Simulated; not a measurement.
# TiNbC2 (R-3m): a series of runs

One crystal, TiNbC2, is run at these levels: LDA; tasks: single point, equation of state.

Program: an electronic-structure code. These are calculated values, not measurements. Logs are shortened: lines on timing, memory, paths and dates and some standing lists are left out, and cuts for length are marked.

### Step 1. Starting point

Symmetry: R-3m, No. 166, trigonal system. The conventional cell has a = 3.130 Å, b = 3.130 Å, c = 15.290 Å, α = 90.00°, β = 90.00°, γ = 120.00°. Nb (site symmetry -3m) is surrounded by 6 C at 2.23 Å. Ti (site symmetry -3m) has 6 C at 2.19 Å as nearest neighbours. C (site symmetry 3m) has 3 Ti at 2.19 Å and 3 Nb at 2.23 Å as nearest neighbours.

The cell comes from a database or a generator and needn't be the stable form of this composition.

### Step 2. Single point, LDA, 10.16 Å³/atom (volume scaled by 0.94)

input.yaml reads:

```yaml
crystal:
  lattice:
    - [1.5332656775, 0.8852313516, 4.992651274]
    - [-1.5332656775, 0.8852313516, 4.992651274]
    - [0.0, -1.7704627033, 4.992651274]
  atoms:
    - { symbol: Nb, position: [0.0, 0.0, 0.0] }
    - { symbol: Ti, position: [0.5, 0.5, 0.5] }
    - { symbol: C, position: [0.2475688, 0.2475688, 0.2475688] }
    - { symbol: C, position: [0.7524312, 0.7524312, 0.7524312] }
kpoints:
  mp_grid: { grid: [10, 10, 10] }
scf:
  occupations: { method: fermi_dirac, width: 0.05 }
hamiltonian:
  xc: lda
  pseudopotentials: { kind: all_electron, lapw: { basis_error: 0.002 } }
output:
  forces: true
  stress: true
  eigenvalues: true
```

Potentials or basis: all-electron LAPW, scalar-relativistic.

Run with:

```sh
dft run input.yaml --threads 2 --pin off --max-ram 8192MiB --backend cpu --events-out ev --progress --plain --runs-dir out
```

What it wrote:

```text
Warning: RAYON_NUM_THREADS=2 ignored (pool sized by the plan → 2); use --threads N
LAPW: plane waves up to 8.757 Å⁻¹, error target 2.0e-3 eV per atom; small_component_spin mean_spin; C in spheres of 0.930 Å, 6 of its electrons in bands, Dirac shells []; Ti in spheres of 1.215 Å, 18 of its electrons in bands, Dirac shells []; Nb in spheres of 1.215 Å, 31 of its electrons in bands, Dirac shells [] (how accurate: hamiltonian.pseudopotentials.lapw.basis_error, Limitations)
Engine: dft, x86_64-unknown-linux-gnu
Pseudopotentials: kind: all_electron
Pseudopotential: Nb, LAPW, valence charge 31, lapw/all_electron/scalar/gaussian/Nb, Koelling and Harmon's equation, gaussian nucleus
Pseudopotential: Ti, LAPW, valence charge 18, lapw/all_electron/scalar/gaussian/Ti, Koelling and Harmon's equation, gaussian nucleus
Pseudopotential: C, LAPW, valence charge 6, lapw/all_electron/scalar/gaussian/C, Koelling and Harmon's equation, gaussian nucleus
Functional definition: SPW92
  exchange = slater_x
  correlation = pw_c
Crystal: 4 atoms, lattice volume = 40.659 Å³
Basis set: ecut = 292.1384086791751 eV, 487 PW (Γ), FFT grids on a1−a3, a2−a3, a3, exchange–correlation at level 2
Bands: 37, of which v1, the nominal top of the filled ones, is band 31 counted from 1 (30 counted from 0)
Symmetry: 12 space group operations
Space group: R-3m (ITA 166), of the structure as read, at distance tolerance 3.4e-5 Å
k-points: 116 of 1000
Non-local potential: Nb, projectors of the file, none
Non-local potential: Ti, projectors of the file, none
Non-local potential: C, projectors of the file, none
Initial density: superposition of atomic densities (chi_scale 0.1, normalization cell, long waves kept (reshape's long-wave potential 0.01 eV rms))
Initial wavefunctions: plane waves of lowest kinetic energy (no species holds an atomic orbital)
Functional: x = slater, c = lda
iter 1 solved again at ethr=3.05e-2 eV; its pass at ethr=1.00e-1 eV (dr2=1.86e1 eV) is discarded
SCF iter   1: F=—  HF=-129087.977023 eV  |F-HF|=—  |Δ(HF+E_count)|=         —  Δρ=1.79e-1  dr2=1.86e1  ethr=3.05e-2  ⟨swp⟩=2.0  Hψ=26530  notcnv=0
preconditioner: auto → Kerker (q_TF=auto, 2.919 Å⁻¹)  [metal: Δε(μ)=0.019 eV  Ē_g=9.677 eV  σ=0.050 eV  W_gap=0.10  n_scr=22 (ndim 8)  ℏωp=24.0 eV  f_vac=0.000  D(μ)=1.31/eV (n_scr^D=8)]
SCF iter   2: F=—  HF=-129082.143398 eV  |F-HF|=—  |Δ(HF+E_count)|=    5.83e0  Δρ=5.34e-2  dr2=3.44e0  ethr=3.05e-2  ⟨swp⟩=3.0  Hψ=12547  notcnv=0
SCF iter   3: F=—  HF=-129081.700597 eV  |F-HF|=—  |Δ(HF+E_count)|=   4.43e-1  Δρ=4.29e-2  dr2=9.86e-1  ethr=5.64e-3  ⟨swp⟩=3.0  Hψ=12951  notcnv=0
SCF iter   4: F=—  HF=-129081.472754 eV  |F-HF|=—  |Δ(HF+E_count)|=         —  Δρ=2.62e-2  dr2=4.96e-1  ethr=1.62e-3  ⟨swp⟩=2.0  Hψ=12654  notcnv=0
the basis was enlarged: its passes take 37.3 KiB over the memory plan, 2 of 2 planned eigensolver slots
iter 5 solved again at ethr=2.19e-5 eV; its pass at ethr=8.13e-4 eV (dr2=1.33e-2 eV) is discarded
SCF iter   5: F=—  HF=-129081.400360 eV  |F-HF|=—  |Δ(HF+E_count)|=   7.24e-2  Δρ=4.39e-3  dr2=1.32e-2  ethr=2.19e-5  ⟨swp⟩=2.0  Hψ=21091  notcnv=0
SCF iter   6: F=—  HF=-129081.395179 eV  |F-HF|=—  |Δ(HF+E_count)|=   5.18e-3  Δρ=2.04e-3  dr2=5.22e-3  ethr=2.16e-5  ⟨swp⟩=2.0  Hψ=12525  notcnv=0
SCF iter   7: F=—  HF=-129081.394350 eV  |F-HF|=—  |Δ(HF+E_count)|=   8.29e-4  Δρ=7.86e-4  dr2=5.71e-4  ethr=8.55e-6  ⟨swp⟩=2.0  Hψ=12532  notcnv=0
SCF iter   8: F=—  HF=-129081.394266 eV  |F-HF|=—  |Δ(HF+E_count)|=   8.45e-5  Δρ=1.76e-4  dr2=1.52e-5  ethr=9.36e-7  ⟨swp⟩=2.0  Hψ=12531  notcnv=0
SCF iter   9: F=—  HF=-129081.394260 eV  |F-HF|=—  |Δ(HF+E_count)|=   5.39e-6  Δρ=4.22e-5  dr2=6.87e-7  ethr=2.49e-8  ⟨swp⟩=3.0  Hψ=12791  notcnv=0
SCF iter  10: F=—  HF=-129081.394260 eV  |F-HF|=—  |Δ(HF+E_count)|=   6.72e-8  Δρ=1.87e-5  dr2=1.89e-7  ethr=1.13e-9  ⟨swp⟩=2.0  Hψ=12531  notcnv=0
SCF iter  11: F=-129081.394260 eV  HF=-129081.394260 eV  |F-HF|=4.27e-8  |Δ(HF+E_count)|=   2.58e-8  Δρ=6.14e-6  dr2=2.76e-8  ethr=3.09e-10  ⟨swp⟩=3.0  Hψ=13183  notcnv=0
SCF 1 converged in 11 iterations: F = -129081.394260 eV  dr2 = 2.76e-8
SCF converged after 11 iterations
Free energy (F): -129081.394260 eV
Harris-Foulkes:  -129081.394260 eV  (|F-HF|=4.27e-8)
Internal energy: -129081.381634 eV  (E = F + TS)
E sigma→0 (E₀):  -129081.387947 eV
Entropy (-TS):   -0.012627 eV (-3.157 meV/atom)
Fermi energy:    18.840341 eV
--- Per-component energies (eV) ---
  E_band       = -8085.591098
  E_kinetic    = 132842.275760
  E_xc         = -4507.501115
  E_electrostatic = -257416.156279  (all electrons and nuclei)
  E_smearing   = -0.012627  (= −TS)
  E_closure    = 0.000000  (closes the sum)
  E_atoms      = -129039.087642  (free atoms, spherical and without spin; not in F)
  Σ components = -129081.394260   (vs F -129081.394260, Δ=0.00e0)
  Basis errors (estimates in eV, not in F): energy 6.8e-4 per atom: plane waves 6.3e-4 (3.6e-4 summed), levels above the bands 1.6e-31, relativity 7.4e-9, radial functions 5.6e-5, core shells 3.0e-7; eigenvalues (radial functions only) 4.5e-6; not estimated: angular momenta, meshes, grids; target (lapw.basis_error) 2.0e-3; muffin-tin radii C 0.930 Å, Ti 1.215 Å, Nb 1.215 Å
--- Forces (eV/Å), atoms counted from 1 ---
  atom   1  Nb     0.00000000     0.00000000     0.00000000
  atom   2  Ti    -0.00000000     0.00000000    -0.00000000
  atom   3  C      0.00000000    -0.00000000     0.02921240
  atom   4  C      0.00000000     0.00000000    -0.02921240
  max |Σ_I F_I| component: 1.16e-18 eV/Å
--- Stress (GPa, compression-positive) ---
        3.429348       0.000000       0.000000
        0.000000       3.429348      -0.000000
        0.000000      -0.000000       3.483679
  P = ⅓ Tr σ = 3.4475 GPa (34.475 kbar)
--- Band table (eV; the first three rows and the last of 116) ---
  k-point 0: bands = ["-419.1682", "-419.1636", "-419.1636", "-415.4261", "-324.0451", "-324.0451", "-324.0411", "-243.5731", "-243.5731", "-174.3063", "-174.3063", "-174.3040", "-174.2963", "-174.2963", "-37.5338", "-36.3444", "-14.3049", "-13.9470", "-13.9470", "-12.5485", "-12.1547", "-12.1547", "5.6824", "9.6138", "11.6648", "14.3697", "14.3697", "18.2818", "18.2818", "18.3542", "19.3851", "19.3851", "19.4065", "19.8249", "19.8249", "21.3645", "21.3645"]
  k-point 1: bands = ["-419.1682", "-419.1636", "-419.1636", "-415.4261", "-324.0451", "-324.0451", "-324.0411", "-243.5731", "-243.5731", "-174.3063", "-174.3063", "-174.3040", "-174.2963", "-174.2963", "-37.5286", "-36.3346", "-14.2896", "-13.9862", "-13.9556", "-12.5421", "-12.2421", "-12.1737", "5.9176", "9.3887", "11.9473", "14.4905", "14.5024", "17.3723", "17.7025", "17.7894", "18.3735", "19.3517", "20.0098", "20.6999", "21.1662", "21.2911", "21.8112"]
  k-point 2: bands = ["-419.1682", "-419.1636", "-419.1636", "-415.4261", "-324.0451", "-324.0451", "-324.0411", "-243.5731", "-243.5731", "-174.3063", "-174.3063", "-174.3040", "-174.2963", "-174.2963", "-37.5149", "-36.3089", "-14.2496", "-14.0878", "-13.9782", "-12.5253", "-12.4651", "-12.2232", "6.5512", "8.9518", "12.5979", "14.6716", "14.8292", "15.5647", "16.7018", "17.0281", "18.4016", "19.8374", "20.8609", "20.9520", "21.1082", "22.0146", "22.3216"]
  k-point 115: bands = ["-419.1682", "-419.1636", "-419.1636", "-415.4261", "-324.0451", "-324.0451", "-324.0411", "-243.5731", "-243.5731", "-174.3063", "-174.3063", "-174.3040", "-174.2963", "-174.2963", "-37.5314", "-36.3475", "-14.2214", "-13.9464", "-13.9464", "-12.6555", "-12.1558", "-12.1558", "7.0236", "7.2948", "14.4758", "15.1625", "15.3205", "15.3205", "16.1526", "16.1526", "19.5016", "19.5016", "19.9221", "19.9221", "20.6194", "21.0485", "24.0781"]
```

It took 24 s on 2 threads of Intel Xeon Platinum 8488C (Sapphire Rapids), shared host; peak memory 0.72 GiB.

Results:

- Free energy: -129081.3943 eV
- Pressure: 3.4 GPa
- Largest force: 0.029 eV/Å
- Band gap on the k mesh: none (metal or under the smearing width)

### Step 3. Single point, LDA, 10.38 Å³/atom (volume scaled by 0.96)

input.yaml, as its differences from that of step 2:

```diff
@@ -2,5 +2,5 @@
   lattice:
-    - [1.5332656775, 0.8852313516, 4.992651274]
-    - [-1.5332656775, 0.8852313516, 4.992651274]
-    - [0.0, -1.7704627033, 4.992651274]
+    - [1.5440636789, 0.8914655806, 5.0278119485]
+    - [-1.5440636789, 0.8914655806, 5.0278119485]
+    - [0.0, -1.7829311613, 5.0278119485]
   atoms:
```

Potentials or basis: all-electron LAPW, scalar-relativistic.

Run with:

```sh
dft run input.yaml --threads 2 --pin off --max-ram 8192MiB --backend cpu --events-out ev --progress --plain --runs-dir out
```

It took 19 s on 2 threads of Intel Xeon Platinum 8488C (Sapphire Rapids), shared host; peak memory 0.7 GiB.

Results (log left out):

```
Free energy            : -129081.3949 eV
Pressure               : -3.1 GPa
Largest force          : 0.097 eV/Å
Band gap on the k mesh : none (metal or under the smearing width)
```

### Step 4. Single point, LDA, 10.60 Å³/atom (volume scaled by 0.98)

input.yaml, as its differences from that of step 3:

```diff
@@ -2,5 +2,5 @@
   lattice:
-    - [1.5440636789, 0.8914655806, 5.0278119485]
-    - [-1.5440636789, 0.8914655806, 5.0278119485]
-    - [0.0, -1.7829311613, 5.0278119485]
+    - [1.5547127304, 0.8976138134, 5.0624876094]
+    - [-1.5547127304, 0.8976138134, 5.0624876094]
+    - [0.0, -1.7952276268, 5.0624876094]
   atoms:
```

Run with:

```sh
dft run input.yaml --threads 2 --pin off --max-ram 8192MiB --backend cpu --events-out ev --progress --plain --runs-dir out
```

It took 21 s on 2 threads of Intel Xeon Platinum 8488C (Sapphire Rapids), shared host; peak memory 0.7 GiB.

It converged, with:

```
Free energy            : -129081.3620 eV
Pressure               : -9.0 GPa
Largest force          : 0.160 eV/Å
Band gap on the k mesh : none (metal or under the smearing width)
```

### Step 5. Single point, LDA, 10.81 Å³/atom

input.yaml, as its differences from that of step 4:

```diff
@@ -2,5 +2,5 @@
   lattice:
-    - [1.5547127304, 0.8976138134, 5.0624876094]
-    - [-1.5547127304, 0.8976138134, 5.0624876094]
-    - [0.0, -1.7952276268, 5.0624876094]
+    - [1.5652178648, 0.9036789556, 5.0966946444]
+    - [-1.5652178648, 0.9036789556, 5.0966946444]
+    - [0.0, -1.8073579112, 5.0966946444]
   atoms:
```

Run with:

```sh
dft run input.yaml --threads 2 --pin off --max-ram 8192MiB --backend cpu --events-out ev --progress --plain --runs-dir out
```

It took 21 s on 2 threads of Intel Xeon Platinum 8488C (Sapphire Rapids), shared host; peak memory 0.67 GiB.

Results (log left out):

| Quantity | Value |
| --- | --- |
| Free energy | -129081.2991 eV |
| Pressure | -14.3 GPa |
| Largest force | 0.217 eV/Å |
| Band gap on the k mesh | none (metal or under the smearing width) |

### Step 6. Single point, LDA, 11.03 Å³/atom (volume scaled by 1.02)

input.yaml, as its differences from that of step 5:

```diff
@@ -2,5 +2,5 @@
   lattice:
-    - [1.5652178648, 0.9036789556, 5.0966946444]
-    - [-1.5652178648, 0.9036789556, 5.0966946444]
-    - [0.0, -1.8073579112, 5.0966946444]
+    - [1.5755838481, 0.9096637589, 5.1304485727]
+    - [-1.5755838481, 0.9096637589, 5.1304485727]
+    - [0.0, -1.8193275177, 5.1304485727]
   atoms:
```

Potentials or basis: all-electron LAPW, scalar-relativistic.

Run with:

```sh
dft run input.yaml --threads 2 --pin off --max-ram 8192MiB --backend cpu --events-out ev --progress --plain --runs-dir out
```

Wall time 20 s (2 threads of Intel Xeon Platinum 8488C (Sapphire Rapids), shared host); peak memory 0.7 GiB.

It converged, with:

* Free energy: -129081.2091 eV
* Pressure: -19.0 GPa
* Largest force: 0.270 eV/Å
* Band gap on the k mesh: none (metal or under the smearing width)

### Step 7. Single point, LDA, 11.25 Å³/atom (volume scaled by 1.04)

input.yaml, as its differences from that of step 6:

```diff
@@ -2,5 +2,5 @@
   lattice:
-    - [1.5755838481, 0.9096637589, 5.1304485727]
-    - [-1.5755838481, 0.9096637589, 5.1304485727]
-    - [0.0, -1.8193275177, 5.1304485727]
+    - [1.5858151987, 0.9155708319, 5.1637641074]
+    - [-1.5858151987, 0.9155708319, 5.1637641074]
+    - [0.0, -1.8311416638, 5.1637641074]
   atoms:
```

Run with:

```sh
dft run input.yaml --threads 2 --pin off --max-ram 8192MiB --backend cpu --events-out ev --progress --plain --runs-dir out
```

Wall time 19 s (2 threads of Intel Xeon Platinum 8488C (Sapphire Rapids), shared host); peak memory 0.69 GiB.

It converged, with:

| Quantity | Value |
| --- | --- |
| Free energy | -129081.0949 eV |
| Pressure | -23.2 GPa |
| Largest force | 0.318 eV/Å |
| Band gap on the k mesh | none (metal or under the smearing width) |

### Step 8. Single point, LDA, 11.46 Å³/atom (volume scaled by 1.06)

input.yaml, as its differences from that of step 7:

```diff
@@ -2,5 +2,5 @@
   lattice:
-    - [1.5858151987, 0.9155708319, 5.1637641074]
-    - [-1.5858151987, 0.9155708319, 5.1637641074]
-    - [0.0, -1.8311416638, 5.1637641074]
+    - [1.5959162048, 0.9214026505, 5.1966552114]
+    - [-1.5959162048, 0.9214026505, 5.1966552114]
+    - [0.0, -1.842805301, 5.1966552114]
   atoms:
```

Run with:

```sh
dft run input.yaml --threads 2 --pin off --max-ram 8192MiB --backend cpu --events-out ev --progress --plain --runs-dir out
```

Run time: 22 s. Hardware: 2 threads of Intel Xeon Platinum 8488C (Sapphire Rapids), shared host; peak memory 0.7 GiB.

Results (log left out):

```yaml
Free_energy: -129080.9589 eV
Pressure: -27.0 GPa
Largest_force: 0.363 eV/Å
Band_gap_on_the_k_mesh: none (metal or under the smearing width)
```

### Step 9. Equation of state, LDA

Potentials or basis: all-electron LAPW, scalar-relativistic.

No new run: the results of the series are fitted here.

Results:

| Item | Value |
| --- | --- |
| Equilibrium volume | 10.28 Å³/atom |
| Bulk modulus at fixed shape and positions | 311 GPa |
| Pressure derivative of the bulk modulus | 4.2 |

Energy against volume, from the lowest point:
```csv
volume (Å³/atom),energy (meV/atom)
10.165,0.16
10.381,0.00
10.597,8.22
10.814,23.96
11.030,46.45
11.246,75.00
11.462,108.99
```

Caveat: the cell was scaled at fixed shape and fractional positions, which overstates the stiffness of a crystal with free parameters, most of all of layers and chains.
